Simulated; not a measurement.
# BaPb: what changed settings do, part 2 of 2

The task: vary one input for BaPb at random, run each variation, and where one fails, undo its changes one group at a time.

DFT PBE, scalar-relativistic, plane waves, PAW for the reference; the trials change it, as their inputs show. The steps go on from the part before.

These settings were drawn at random to show what each does; none of the numbers is a converged property of the crystal.

The input of step 2, to which the differences refer:

```yaml
crystal:
  lattice:
    - [2.6939835951, -6.3941090048, 0.0]
    - [2.6939835951, 6.3941090048, 0.0]
    - [0.0, 0.0, 4.89468292]
  atoms:
    - { symbol: Ba, position: [0.86697272, 0.13302728, 0.75] }
    - { symbol: Ba, position: [0.13302728, 0.86697272, 0.25] }
    - { symbol: Pb, position: [0.57702926, 0.42297074, 0.75] }
    - { symbol: Pb, position: [0.42297074, 0.57702926, 0.25] }
basis:
  ecutwfc: 420
kpoints:
  mp_grid: { grid: [4, 4, 4] }
hamiltonian:
  xc: pbe
scf:
  occupations: { method: gaussian, width: 0.1 }
output:
  forces: true
  stress: true
  eigenvalues: true
```

## Step 9: Trial 4

input.yaml, as its differences from that of step 2:

```diff
@@ -10,10 +10,12 @@
     - { symbol: Pb, position: [0.42297074, 0.57702926, 0.25] }
-basis:
-  ecutwfc: 420
+basis: {}
 kpoints:
-  mp_grid: { grid: [4, 4, 4] }
+  mp_grid: { grid: [1, 1, 1], shift: [0.5, 0.5, 0.5] }
 hamiltonian:
-  xc: pbe
+  xc: blyp
 scf:
   occupations: { method: gaussian, width: 0.1 }
+  eigensolver: { real_solve: false }
+  max_iter: 8
+  convergence: { dr2_threshold: "1e-17 eV" }
 output:
```

The run is started by

```console
$ dft run input.yaml --threads 1 --pin off --max-ram 1331MiB --backend cpu --events-out ev --progress --plain --runs-dir out
```

Output:

```text
Warning: RAYON_NUM_THREADS=1 ignored (pool sized by the plan → 1); use --threads N
Engine: dft, x86_64-unknown-linux-gnu
Pseudopotentials: kind: paw
Pseudopotential: Ba, paw, valence charge 10, recommended cutoff 420 eV (normal), Ba.paw
Pseudopotential: Pb, paw, valence charge 14, recommended cutoff 420 eV (normal), Pb.paw
Functional definition: BLYP
  parameter beta = 0.0042
  parameter a = 0.04918
  parameter b = 0.132
  parameter c = 0.2533
  parameter d = 0.349
  exchange = b88_x(beta = beta)
  correlation = lyp_c(a = a, b = b, c = c, d = d)
Crystal: 4 atoms, lattice volume = 168.628 Å³
Basis set: ecut = 420 eV, 3269 PW (Γ), exchange–correlation on 96×96×72 points (8 copies of the dense FFT grid, shifted against one another)
Bands: 29, of which v1, the nominal top of the filled ones, is band 24 counted from 1 (23 counted from 0)
Symmetry: 8 space group operations
Space group: Cmcm (ITA 63), of the structure as read, at distance tolerance 5.5e-5 Å
k-points: 1
Non-local potential: Ba, projectors of the file, l = 0: 3, l = 1: 2, l = 2: 2, l = 3: 2
Non-local potential: Pb, projectors of the file, l = 0: 2, l = 1: 2, l = 2: 2, l = 3: 2
PAW form: soft (Blöchl's): semilocal exchange-correlation on the pseudo side does not see the compensation charge
PAW frozen core: Ba, regenerated for the run's functional, and the local potential with it (the file was generated under x = pbe(κ = 0.804, μ = 0.2195149727645171), c = pbe(β = 0.06672455060314922))
PAW frozen core: Pb, regenerated for the run's functional, and the local potential with it (the file was generated under x = pbe(κ = 0.804, μ = 0.2195149727645171), c = pbe(β = 0.06672455060314922))
PAW one-centre angular grid: Ba, 194 points (default); XC on 64 Gauss nodes
PAW one-centre angular grid: Pb, 590 points (default); XC on 64 Gauss nodes
Initial density: superposition of atomic densities (neutral atoms: chi_scale 0, normalization atom), corrected by the library's trained network
Initial wavefunctions: pseudopotential atomic-orbital guess
Functional: x = b88, c = lyp
SCF iter   1: F=—  HF=-35811.043195 eV  |F-HF|=—  |Δ(HF+E_count)|=         —  Δρ=1.35e-2  dr2=5.01e-1  ethr=1.77e-3  ⟨swp⟩=8.0  Hψ=157  notcnv=0
preconditioner: auto → Resta (q_TF=auto, 2.213 Å⁻¹)  ε∞=2.8  [insulator: Δε(μ)=1.665 eV  Ē_g=13.954 eV  σ=0.100 eV  W_gap=1.00  n_scr=26 (ndim 8)  ℏωp=19.0 eV  f_vac=0.000  D(μ)=0.00/eV (n_scr^D=0)  ε∞_Penn≈2.8]
SCF iter   2: F=—  HF=-35811.022125 eV  |F-HF|=—  |Δ(HF+E_count)|=   2.11e-2  Δρ=8.14e-3  dr2=1.86e-1  ethr=1.04e-3  ⟨swp⟩=2.0  Hψ=39  notcnv=0  defer=1
SCF iter   3: F=—  HF=-35811.046572 eV  |F-HF|=—  |Δ(HF+E_count)|=   2.44e-2  Δρ=1.26e-3  dr2=2.68e-3  ethr=3.87e-4  ⟨swp⟩=3.0  Hψ=56  notcnv=0  defer=1
SCF iter   4: F=—  HF=-35811.047247 eV  |F-HF|=—  |Δ(HF+E_count)|=   6.75e-4  Δρ=4.10e-4  dr2=4.19e-4  ethr=5.59e-6  ⟨swp⟩=2.0  Hψ=50  notcnv=0  defer=1
SCF iter   5: F=—  HF=-35811.047204 eV  |F-HF|=—  |Δ(HF+E_count)|=   4.26e-5  Δρ=8.64e-5  dr2=1.72e-5  ethr=8.72e-7  ⟨swp⟩=2.0  Hψ=50  notcnv=0  defer=1
SCF iter   6: F=—  HF=-35811.047226 eV  |F-HF|=—  |Δ(HF+E_count)|=   2.12e-5  Δρ=2.65e-5  dr2=3.15e-6  ethr=3.58e-8  ⟨swp⟩=8.0  Hψ=139  notcnv=0
SCF iter   7: F=—  HF=-35811.047227 eV  |F-HF|=—  |Δ(HF+E_count)|=   9.03e-7  Δρ=8.63e-6  dr2=2.45e-7  ethr=6.55e-9  ⟨swp⟩=3.0  Hψ=104  notcnv=0
SCF iter   8: F=—  HF=-35811.047227 eV  |F-HF|=—  |Δ(HF+E_count)|=   2.28e-7  Δρ=1.89e-6  dr2=9.55e-9  ethr=5.10e-10  ⟨swp⟩=2.0  Hψ=84  notcnv=0
Error: did not converge after 8 iterations: dr2 = 9.55e-9 (threshold 1.00e-17), under the density mixer `msr1`, which `scf.mixing.algorithm: auto` chose by the deck's other keys (type `scf.mixing.algorithm: msr1` to keep it); raise `scf.max_iter`, which need not help a stalled SCF, or adjust the mixing (`scf.mixing`) or, under a smearing, its width (`scf.occupations.width`, in either direction: another width is another result); this SCF holds its density and magnetisation to the symmetry operations that it keeps, and cannot end on a state that breaks one of them: if the state sought breaks one, re-run with `crystal.symmetry.detect: false`, without `crystal.symmetry.time_reversal: true`, on a non-collinear deck whose state breaks time reversal, with `crystal.symmetry.time_reversal: false` beside it (there exact exchange or a DFT+U term alone can polarise the run; a magnetic state wants starting moments), where the deck allows it (that run may end on another state, and need not converge either); this run sums exchange and correlation on more points than the dense box has (`basis.xc_grid`), where a deck that converges on the dense box may not converge: try another level (where the key is left out runs that use forces, runs that use the stress, dielectric runs by a finite field, finite-displacement phonons, runs of phonons.displacement_patterns under a GGA or a meta-GGA, phonons by method: dfpt, dielectric runs by the response, runs on support functions, runs on PAW files under a meta-GGA or a hybrid on one, runs at kind: all_electron or under a hybrid on a GGA, runs under a text's formulas of a gradient, and runs on PAW files that evaluate rPW86 or Becke's exchange or LYP's correlation can take a finer level, which can go by the root key accuracy; a number is taken as typed), or, where it is served, `1`, the dense box, on which forces and the stress change with where the atoms sit on the grid; a lower level also moves a field's Born charges, by the response (dielectric, § Limitations, in the input reference) or by a finite field; under a meta-GGA, try another mixer (`scf.mixing.algorithm: anderson` or `broyden`); mind that the stability of the state on which such a run converges can go unchecked at the default of `scf.lower_state_search`; see `basis.xc_grid`, Limitations — the other mixer that `auto` picks from is left to try (`scf.mixing.algorithm: broyden`); it can need more iterations, either can converge an SCF that the other leaves open, and the two can end on different states; the input reference at `scf.mixing.algorithm` says more, and from which start to try it
```

Wall time 3 s (1 thread of an x86-64 CPU, shared host); peak memory 0.35 GiB.

The run stops unconverged after 8 SCF iterations.

## Step 10: Trial 4, with the SCF limits set back

input.yaml, as its differences from that of step 9:

```diff
@@ -18,4 +18,3 @@
   eigensolver: { real_solve: false }
-  max_iter: 8
-  convergence: { dr2_threshold: "1e-17 eV" }
+  max_iter: 69
 output:
```

The run is started by

```console
$ dft run input.yaml --threads 1 --pin off --max-ram 1331MiB --backend cpu --events-out ev --progress --plain --runs-dir out
```

Output, cut to the lines that bear on the results:

```text
Warning: RAYON_NUM_THREADS=1 ignored (pool sized by the plan → 1); use --threads N
[...]
Pseudopotentials: kind: paw
Pseudopotential: Ba, paw, valence charge 10, recommended cutoff 420 eV (normal), Ba.paw
Pseudopotential: Pb, paw, valence charge 14, recommended cutoff 420 eV (normal), Pb.paw
Functional definition: BLYP
[...]
Crystal: 4 atoms, lattice volume = 168.628 Å³
Basis set: ecut = 420 eV, 3269 PW (Γ), exchange–correlation on 96×96×72 points (8 copies of the dense FFT grid, shifted against one another)
Bands: 29, of which v1, the nominal top of the filled ones, is band 24 counted from 1 (23 counted from 0)
Symmetry: 8 space group operations
Space group: Cmcm (ITA 63), of the structure as read, at distance tolerance 5.5e-5 Å
k-points: 1
[...]
SCF iter   1: F=—  HF=-35811.043195 eV  |F-HF|=—  |Δ(HF+E_count)|=         —  Δρ=1.35e-2  dr2=5.01e-1  ethr=1.77e-3  ⟨swp⟩=8.0  Hψ=157  notcnv=0
[...]
SCF iter   8: F=-35811.047227 eV  HF=-35811.047227 eV  |F-HF|=1.09e-8  |Δ(HF+E_count)|=   2.28e-7  Δρ=1.87e-6  dr2=9.51e-9  ethr=2.08e-10  ⟨swp⟩=11.0  Hψ=177  notcnv=0
[...]
SCF converged after 8 iterations
Free energy (F): -35811.047227 eV
[...]
E sigma→0 (E₀):  -35811.047227 eV
Fermi energy:    8.778707 eV
[...]
--- Forces (eV/Å), atoms counted from 1 ---
  atom   1  Ba     0.00000000    -1.29318648     0.00000000
  atom   2  Ba     0.00000000     1.29318648     0.00000000
  atom   3  Pb     0.00000000    -1.01274480     0.00000000
  atom   4  Pb     0.00000000     1.01274480     0.00000000
[...]
--- Stress (GPa, compression-positive) ---
        5.787948       0.000000       0.000000
        0.000000      -0.907639       0.000000
        0.000000       0.000000      -8.143857
  P = ⅓ Tr σ = -1.0878 GPa (-10.878 kbar)
--- Band table (eV) ---
[...]
```

Wall time 3.5 s (1 thread of an x86-64 CPU, shared host); peak memory 0.37 GiB.

The run converges in 8 SCF iterations on 1 irreducible k-points: pressure -1.09 GPa, largest force 1.293 eV/Å, gap between the k-points 1.62 eV. Forces of this functional on these PAW sets can be off by 10 %.

## Step 11: Trial 5

Input file input.yaml:

```yaml
crystal:
  lattice:
    - [2.6939835951, -6.3941090048, 0.0]
    - [2.6939835951, 6.3941090048, 0.0]
    - [0.0, 0.0, 4.89468292]
  atoms:
    - { symbol: Ba, position: [1.84997272, 0.51502728, 0.847] }
    - { symbol: Ba, position: [1.11602728, 1.24897272, 0.347] }
    - { symbol: Pb, position: [1.56002926, 0.80497074, 0.847] }
    - { symbol: Pb, position: [1.40597074, 0.95902926, 0.347] }
basis:
  ecutwfc: 420
kpoints:
  mp_grid: { kspacing: 0.81 }
hamiltonian:
  xc: revpbe
scf:
  occupations: { method: gaussian, width: 0.1 }
  mixing: { beta: 0.072 }
  initial_density: { chi_scale: 0, normalization: atom }
  eigensolver: { kind: davidson }
  max_iter: 64
output:
  forces: true
  stress: true
  eigenvalues: true
```

The run is started by

```console
$ dft run input.yaml --threads 1 --pin off --max-ram 1331MiB --backend cpu --events-out ev --progress --plain --runs-dir out
```

Output, cut to the lines that bear on the results:

```text
[...]
SCF converged after 12 iterations
Free energy (F): -35749.694693 eV
[...]
E sigma→0 (E₀):  -35749.690187 eV
Entropy (-TS):   -0.009012 eV (-2.253 meV/atom)
Fermi energy:    8.380393 eV
[...]
--- Forces (eV/Å), atoms counted from 1 ---
  atom   1  Ba     0.00000000     0.11009931     0.00000000
  atom   2  Ba     0.00000000    -0.11009931     0.00000000
  atom   3  Pb     0.00000000     0.49251481     0.00000000
  atom   4  Pb     0.00000000    -0.49251481     0.00000000
[...]
--- Stress (GPa, compression-positive) ---
       -0.146392       0.000000       0.000000
        0.000000       0.828658       0.000000
        0.000000       0.000000       2.029307
  P = ⅓ Tr σ = 0.9039 GPa (9.039 kbar)
--- Band table (eV; the first three rows and the last of 6) ---
[...]
```

Wall time 8.4 s (1 thread of an x86-64 CPU, shared host); peak memory 0.41 GiB.

The run converges in 12 SCF iterations on 6 irreducible k-points: pressure 0.90 GPa, largest force 0.493 eV/Å, gap between the k-points 0.18 eV. Forces of this functional on these PAW sets can be off by 10 %.

## Step 12: Results

The summary covers parts 1 to 2.

```
trial                                                                                                                          keys drawn  first outcome                          set back  last run, energy against the reference (per atom)  its CPU time
    1                                                            the wavefunction cutoff, the k-points, the spin settings, the functional      converged                              none                                                n/a          26 s
    2  the Hubbard term, the charge, the dispersion correction, the wavefunction cutoff, the k-points, the density cutoff, the functional        refused                  the Hubbard term                                                n/a         5.2 s
    3                              the structure, the k-points, the occupations, the outputs asked, the density cutoff, the symmetry keys        refused  the structure, the symmetry keys                                            990 meV         3.1 s
    4                                                   the wavefunction cutoff, the SCF limits, the k-points, the solver, the functional  not converged                    the SCF limits                                                n/a         3.5 s
    5                                                                 the structure, the k-points, the mixing, the solver, the functional      converged                              none                                                n/a         8.3 s
```

Of the 5 drawn inputs in this table 2 converged at once. Energies (at zero smearing) are compared only where functional, U, dispersion, potentials, charge, fields and number of atoms are the reference's. The inputs are trials, many of them unsound on purpose. Their numbers show the effect of the settings and aren't properties of the material.
